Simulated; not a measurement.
# CH₇AsSi: one molecule under many settings

How do the results and run time of CH₇AsSi respond when the settings are drawn wide?

Computed with an electronic-structure code, Gaussian basis. Level: the settings change from run to run.

## 1. The geometry

An earlier PBE0-D4 in a triple-zeta def2 set relaxation fixed the geometry.

SMILES `C[AsH][SiH3]`, 10 atoms, charge 0, spin multiplicity 1.

Atoms are counted from 1 here; the program's logs count them from 0.

Bond lengths: C1–As2 1.980 Å, C1–H4 1.090 Å, C1–H5 1.089 Å, C1–H6 1.090 Å, As2–Si3 2.360 Å, As2–H7 1.525 Å, Si3–H8 1.488 Å, Si3–H9 1.489 Å, Si3–H10 1.487 Å. Angles: As2–C1–H4 108.4°, As2–C1–H5 112.6°, As2–C1–H6 108.2°, H4–C1–H5 109.6°, H4–C1–H6 108.5°, H5–C1–H6 109.5°, C1–As2–Si3 96.1°, C1–As2–H7 96.2°, Si3–As2–H7 92.0°, As2–Si3–H8 108.4°, As2–Si3–H9 112.3°, As2–Si3–H10 109.8°, H8–Si3–H9 108.3°, H8–Si3–H10 108.8°, H9–Si3–H10 109.2°.

## 2. wB97/cc-pVTZ

This run has atoms shaken by 0.08 Å.

Input file in.yaml:

```yaml
crystal:
  periodic: [false, false, false]
  atoms:
    - {symbol: C, position_ang: [-1.369779, 0.748480, -0.747930]}
    - {symbol: As, position_ang: [0.301183, -0.188696, -1.327901]}
    - {symbol: Si, position_ang: [1.231927, -0.848264, 0.930933]}
    - {symbol: H, position_ang: [-1.926718, 1.011200, -1.397197]}
    - {symbol: H, position_ang: [-1.162148, 1.246528, 0.174574]}
    - {symbol: H, position_ang: [-2.053908, -0.051842, -0.310036]}
    - {symbol: H, position_ang: [1.094937, 0.862857, -1.468361]}
    - {symbol: H, position_ang: [0.249700, -1.888938, 1.513468]}
    - {symbol: H, position_ang: [1.141483, 0.409819, 1.819899]}
    - {symbol: H, position_ang: [2.358019, -1.414521, 0.798891]}
basis:
  gaussian: {orbitals: cc-pVTZ}
hamiltonian: {xc: {name: wB97}}
```

Started as:

```sh
dft run in.yaml --threads 4 --pin off --events-out ev --progress --plain --max-ram 10444MiB
```

What it wrote:

```text
Functional definition: wB97
  name "wB97"
  cite "Chai & Head-Gordon, J. Chem. Phys. 128, 084106 (2008) doi:10.1063/1.2834918"
  cite "Becke, J. Chem. Phys. 107, 8554 (1997) doi:10.1063/1.475007"
  parameter omega = 0.4/bohr
  parameter cx1 = 1.13116
  parameter cx2 = -2.74915
  parameter cx3 = 12.0900
  parameter cx4 = -5.71642
  parameter css1 = -2.55352
  parameter css2 = 11.8926
  parameter css3 = -26.9452
  parameter css4 = 17.0927
  parameter cos1 = 3.99051
  parameter cos2 = -17.0066
  parameter cos3 = 1.07292
  parameter cos4 = 8.88211
  # The coefficients of nought are those of the uniform gas.
  exchange = spin_sum(e_x_unif_sr(omega)*poly(b97_u_x, 1, cx1, cx2, cx3, cx4)) + exact_x_lr(omega)
  correlation = spin_sum(e_c_pw_same_spin*poly(b97_u_same, 1, css1, css2, css3, css4))
      + integral(e_c_pw_opposite_spin*poly(b97_u_opposite, 1, cos1, cos2, cos3, cos4))
1230 factors; their error is unknown
403 factors; integrals over basis functions are off by at most 2.9e-5 eV
mean field evaluation 1: about -69870.4352 eV, gradient 3.3e1 eV
mean field evaluation 2: about -69871.6348 eV, gradient 2.4e1 eV
mean field evaluation 4: about -69872.9061 eV, gradient 7.3e-1 eV
mean field evaluation 8: about -69872.8698 eV, gradient 2.5e-1 eV
mean field evaluation 16: about -69872.8699 eV, gradient 1.9e-5 eV
mean field -69872.86986123 eV, -2567.7806058679 hartree, gradient 2.0e-5 eV, S^2 0.000000; 0 other end points of the search recorded, 0 dependent functions left out
reference -69872.86985016 eV, -2567.7806054610 hartree; 30, 30 occupied and 175, 175 virtual orbitals, 1230 factors
Total energy: -69872.86985016 eV, -2567.7806054610 hartree
```

Run time: 3.9 s. Hardware: 4 threads of Arm Neoverse V2, shared host; peak memory 0.39 GiB.

## 3. CAM-B3LYP/def2-mTZVP

Options: density fitting with cc-pVTZ-jkfit.

Input file in.yaml:

```yaml
crystal:
  periodic: [false, false, false]
  atoms:
    - {symbol: C, position_ang: [-1.363795, 0.636702, -0.600752]}
    - {symbol: As, position_ang: [0.223342, -0.338955, -1.271884]}
    - {symbol: Si, position_ang: [1.138537, -0.819282, 0.850177]}
    - {symbol: H, position_ang: [-1.834263, 1.146620, -1.441318]}
    - {symbol: H, position_ang: [-1.113665, 1.361618, 0.172015]}
    - {symbol: H, position_ang: [-2.067794, -0.093022, -0.199965]}
    - {symbol: H, position_ang: [1.113519, 0.888245, -1.436391]}
    - {symbol: H, position_ang: [0.305905, -1.871607, 1.492912]}
    - {symbol: H, position_ang: [1.156592, 0.372879, 1.741893]}
    - {symbol: H, position_ang: [2.524622, -1.334396, 0.696112]}
basis:
  gaussian: {orbitals: def2-mTZVP, fitting: {mean_field: cc-pVTZ-jkfit}}
hamiltonian: {xc: {name: CAM-B3LYP}}
output: {forces: true}
```

The command is unchanged.

What it wrote, shortened:

```text
Functional definition: CAM-B3LYP
  name "CAM-B3LYP"
  cite "Yanai, Tew & Handy, Chem. Phys. Lett. 393, 51 (2004) doi:10.1016/j.cplett.2004.06.011"
  cite "Iikura, Tsuneda, Yanai & Hirao, J. Chem. Phys. 115, 3540 (2001) doi:10.1063/1.1383587"
  cite "Becke, Phys. Rev. A 38, 3098 (1988) doi:10.1103/PhysRevA.38.3098"
  cite "Lee, Yang & Parr, Phys. Rev. B 37, 785 (1988) doi:10.1103/PhysRevB.37.785"
  cite "Vosko, Wilk & Nusair, Can. J. Phys. 58, 1200 (1980) doi:10.1139/p80-159"
[...]
  # Exact exchange under (alpha + beta erf(omega r))/r, Becke's under what is left of 1/r.
[...]
617 factors; integrals over basis functions are off by at most 1.7e-1 eV
617 factors; integrals over basis functions are off by at most 1.2e-6 eV
[...]
mean field -69872.95146639 eV, -2567.7836048024 hartree, gradient 4.0e-5 eV, S^2 0.000000; 0 other end points of the search recorded, 0 dependent functions left out
[...]
Atom 0 at    -1.363795     0.636702    -0.600752 Å, force     0.000028    -0.005099    -0.031652 eV/Å
Atom 1 at     0.223342    -0.338955    -1.271884 Å, force     0.106514     0.031010     0.015443 eV/Å
Atom 2 at     1.138537    -0.819282     0.850177 Å, force     0.050322    -0.085593     0.123746 eV/Å
Atom 3 at    -1.834263     1.146620    -1.441318 Å, force    -0.013565    -0.014028     0.108215 eV/Å
Atom 4 at    -1.113665     1.361618     0.172015 Å, force    -0.080695    -0.029891    -0.060074 eV/Å
Atom 5 at    -2.067794    -0.093022    -0.199965 Å, force     0.004725     0.099097    -0.018364 eV/Å
Atom 6 at     1.113519     0.888245    -1.436391 Å, force    -0.034082    -0.024292    -0.041210 eV/Å
Atom 7 at     0.305905    -1.871607     1.492912 Å, force     0.088366     0.090897    -0.043541 eV/Å
Atom 8 at     1.156592     0.372879     1.741893 Å, force     0.001510    -0.110747    -0.078833 eV/Å
Atom 9 at     2.524622    -1.334396     0.696112 Å, force    -0.123123     0.048646     0.026269 eV/Å
Dipole moment:    -0.112206     0.136928     0.066235 e Å
```

Run time: 0.9 s. Hardware: 4 threads of Arm Neoverse V2, shared host.

Largest force 0.159 eV/Å, dipole 0.91 D.

## 4. BHLYP/STO-3G

Options: a point charge of 2.00 e beside it, D3(BJ) with three-body dispersion, relativity set to none, high accuracy, the search for lower states set to full.

in.yaml, as its differences from that of step 3:

```diff
@@ -14,4 +14,6 @@
 basis:
-  gaussian: {orbitals: def2-mTZVP, fitting: {mean_field: cc-pVTZ-jkfit}}
-hamiltonian: {xc: {name: CAM-B3LYP}}
+  gaussian: {orbitals: STO-3G, point_charges: [{charge: 2.00, position_ang: [5.265, 0.842, -0.280]}]}
+hamiltonian: {xc: {name: BHLYP}, dispersion: d3bjatm, pseudopotentials: {relativity: none}}
+accuracy: high
+scf: {lower_state_search: full}
 output: {forces: true}
```

Same command.

What it wrote, shortened:

```text
Functional definition: BHLYP
  name "BHLYP"
  cite "Becke, J. Chem. Phys. 98, 1372 (1993) doi:10.1063/1.464304"
  cite "Becke, Phys. Rev. A 38, 3098 (1988) doi:10.1103/PhysRevA.38.3098"
  cite "Lee, Yang & Parr, Phys. Rev. B 37, 785 (1988) doi:10.1103/PhysRevB.37.785"
[...]
674 factors; integrals over basis functions are off by at most 5.5e-9 eV
[...]
mean field -69080.28269819 eV, -2538.6535648613 hartree, gradient 6.3e-8 eV, S^2 0.000000; 0 other end points of the search recorded, 0 dependent functions left out
[...]
reference -69080.28272229 eV, -2538.6535657469 hartree; 30, 30 occupied and 9, 9 virtual orbitals, 674 factors
Total energy: -69080.61675400 eV, -2538.6658411858 hartree
Atom 0 at    -1.363795     0.636702    -0.600752 Å, force     0.879735    -0.628615    -0.512341 eV/Å
Atom 1 at     0.223342    -0.338955    -1.271884 Å, force     0.502226     1.274062     0.841946 eV/Å
Atom 2 at     1.138537    -0.819282     0.850177 Å, force    -0.809364    -0.541012     0.516687 eV/Å
Atom 3 at    -1.834263     1.146620    -1.441318 Å, force    -0.062829     0.030013     0.134497 eV/Å
Atom 4 at    -1.113665     1.361618     0.172015 Å, force    -0.051607     0.025640     0.003578 eV/Å
Atom 5 at    -2.067794    -0.093022    -0.199965 Å, force    -0.020359     0.146545     0.004348 eV/Å
Atom 6 at     1.113519     0.888245    -1.436391 Å, force    -0.786830    -0.916712     0.201628 eV/Å
Atom 7 at     0.305905    -1.871607     1.492912 Å, force     0.992488     0.980754    -0.527707 eV/Å
Atom 8 at     1.156592     0.372879     1.741893 Å, force     0.317227    -1.023631    -0.836896 eV/Å
Atom 9 at     2.524622    -1.334396     0.696112 Å, force    -0.905039     0.743381     0.163323 eV/Å
Dipole moment:    -0.333668     0.120797     0.134050 e Å
```

It took 1.1 s on 4 threads of Arm Neoverse V2, shared host.

Largest force 1.608 eV/Å, dipole 1.82 D.

## 5. r2SCAN/cc-pVDZ

Options: D3(BJ) with three-body dispersion, the search for lower states set to off.

in.yaml, as its differences from that of step 4:

```diff
@@ -14,6 +14,5 @@
 basis:
-  gaussian: {orbitals: STO-3G, point_charges: [{charge: 2.00, position_ang: [5.265, 0.842, -0.280]}]}
-hamiltonian: {xc: {name: BHLYP}, dispersion: d3bjatm, pseudopotentials: {relativity: none}}
-accuracy: high
-scf: {lower_state_search: full}
+  gaussian: {orbitals: cc-pVDZ}
+hamiltonian: {xc: {name: r2SCAN}, dispersion: d3bjatm}
+scf: {lower_state_search: off}
 output: {forces: true}
```

Launched as before.

What it wrote, shortened:

```text
Functional definition: r2SCAN
  name "r2SCAN"
  cite "Furness, Kaplan, Ning, Perdew & Sun, J. Phys. Chem. Lett. 11, 8208 (2020) doi:10.1021/acs.jpclett.0c02405"
  cite "Furness, Kaplan, Ning, Perdew & Sun, J. Phys. Chem. Lett. 11, 9248 (2020) doi:10.1021/acs.jpclett.0c03077"
  parent r2scan
[...]
1191 factors; their error is unknown
[...]
mean field -69867.40235141 eV, -2567.5796785880 hartree, gradient 2.5e-6 eV, S^2 0.000000; 0 other end points of the search recorded, 0 dependent functions left out
[...]
reference -69867.40236177 eV, -2567.5796789689 hartree; 30, 30 occupied and 64, 64 virtual orbitals, 1191 factors
Total energy: -69867.46250369 eV, -2567.5818891436 hartree
Atom 0 at    -1.363795     0.636702    -0.600752 Å, force     0.166728    -0.056932    -0.043021 eV/Å
Atom 1 at     0.223342    -0.338955    -1.271884 Å, force     0.024876    -0.166709    -0.218010 eV/Å
Atom 2 at     1.138537    -0.819282     0.850177 Å, force    -0.014508     0.024545    -0.042605 eV/Å
Atom 3 at    -1.834263     1.146620    -1.441318 Å, force    -0.147554     0.156805    -0.263405 eV/Å
Atom 4 at    -1.113665     1.361618     0.172015 Å, force     0.064197     0.241610     0.252584 eV/Å
Atom 5 at    -2.067794    -0.093022    -0.199965 Å, force    -0.217098    -0.229314     0.120783 eV/Å
Atom 6 at     1.113519     0.888245    -1.436391 Å, force     0.041498     0.081527    -0.000680 eV/Å
Atom 7 at     0.305905    -1.871607     1.492912 Å, force    -0.116504    -0.150028     0.084987 eV/Å
Atom 8 at     1.156592     0.372879     1.741893 Å, force     0.004147     0.171095     0.133814 eV/Å
Atom 9 at     2.524622    -1.334396     0.696112 Å, force     0.194217    -0.072599    -0.024446 eV/Å
Dipole moment:    -0.132125     0.152472     0.064514 e Å
Checks for a lower state left out: stability, starts, cluster_reference, orbital_swaps, neighbouring_geometries, increment
```

It took 1.2 s on 4 threads of Arm Neoverse V2, shared host.

Largest force 0.355 eV/Å, dipole 1.02 D.

## 6. HSE06/x2c-TZVPPall

Set apart from the defaults: density fitting with cc-pVTZ-jkfit, D3(BJ) dispersion, the search for lower states set to off.

in.yaml, as its differences from that of step 5:

```diff
@@ -14,4 +14,4 @@
 basis:
-  gaussian: {orbitals: cc-pVDZ}
-hamiltonian: {xc: {name: r2SCAN}, dispersion: d3bjatm}
+  gaussian: {orbitals: x2c-TZVPPall, fitting: {mean_field: cc-pVTZ-jkfit}}
+hamiltonian: {xc: {name: HSE06}, dispersion: d3bj}
 scf: {lower_state_search: off}
```

The command is unchanged.

What it wrote, shortened:

```text
Functional definition: HSE06
  name "HSE06"
  cite "Heyd, Scuseria & Ernzerhof, J. Chem. Phys. 118, 8207 (2003) doi:10.1063/1.1564060"
  cite "Krukau, Vydrov, Izmaylov & Scuseria, J. Chem. Phys. 125, 224106 (2006) doi:10.1063/1.2404663"
  cite "Heyd & Scuseria, J. Chem. Phys. 120, 7274 (2004) doi:10.1063/1.1668634"
  cite "Ernzerhof & Perdew, J. Chem. Phys. 109, 3313 (1998) doi:10.1063/1.476928"
  cite "Perdew, Burke & Ernzerhof, Phys. Rev. Lett. 77, 3865 (1996) doi:10.1103/PhysRevLett.77.3865"
  parent pbe
[...]
  # The whole range is PBE's own exchange, as in plane waves. The composition of these papers is wPBEh.
[...]
617 factors; integrals over basis functions are off by at most 9.9e-1 eV
617 factors; integrals over basis functions are off by at most 1.8e-7 eV
[...]
Atom 1 at     0.223342    -0.338955    -1.271884 Å, force    -0.005794    -0.028293    -0.026892 eV/Å
Atom 2 at     1.138537    -0.819282     0.850177 Å, force     0.002950     0.023215     0.004415 eV/Å
Atom 3 at    -1.834263     1.146620    -1.441318 Å, force     0.021703    -0.013400     0.012583 eV/Å
Atom 4 at    -1.113665     1.361618     0.172015 Å, force    -0.008974    -0.017151    -0.020737 eV/Å
Atom 5 at    -2.067794    -0.093022    -0.199965 Å, force     0.026169     0.007576    -0.010960 eV/Å
Atom 6 at     1.113519     0.888245    -1.436391 Å, force    -0.008904    -0.002154     0.017862 eV/Å
Atom 7 at     0.305905    -1.871607     1.492912 Å, force     0.007837     0.003938    -0.005003 eV/Å
Atom 8 at     1.156592     0.372879     1.741893 Å, force     0.001840    -0.014983    -0.000011 eV/Å
Atom 9 at     2.524622    -1.334396     0.696112 Å, force    -0.009375     0.002463     0.002221 eV/Å
Dipole moment:    -0.135735     0.131106     0.045779 e Å
Checks for a lower state left out: stability, starts, cluster_reference, orbital_swaps, neighbouring_geometries, increment
```

It took 1.8 s on 4 threads of Arm Neoverse V2, shared host; peak memory 0.47 GiB.

Largest force 0.054 eV/Å, dipole 0.93 D.

(Part 1 of 2 ends here.)
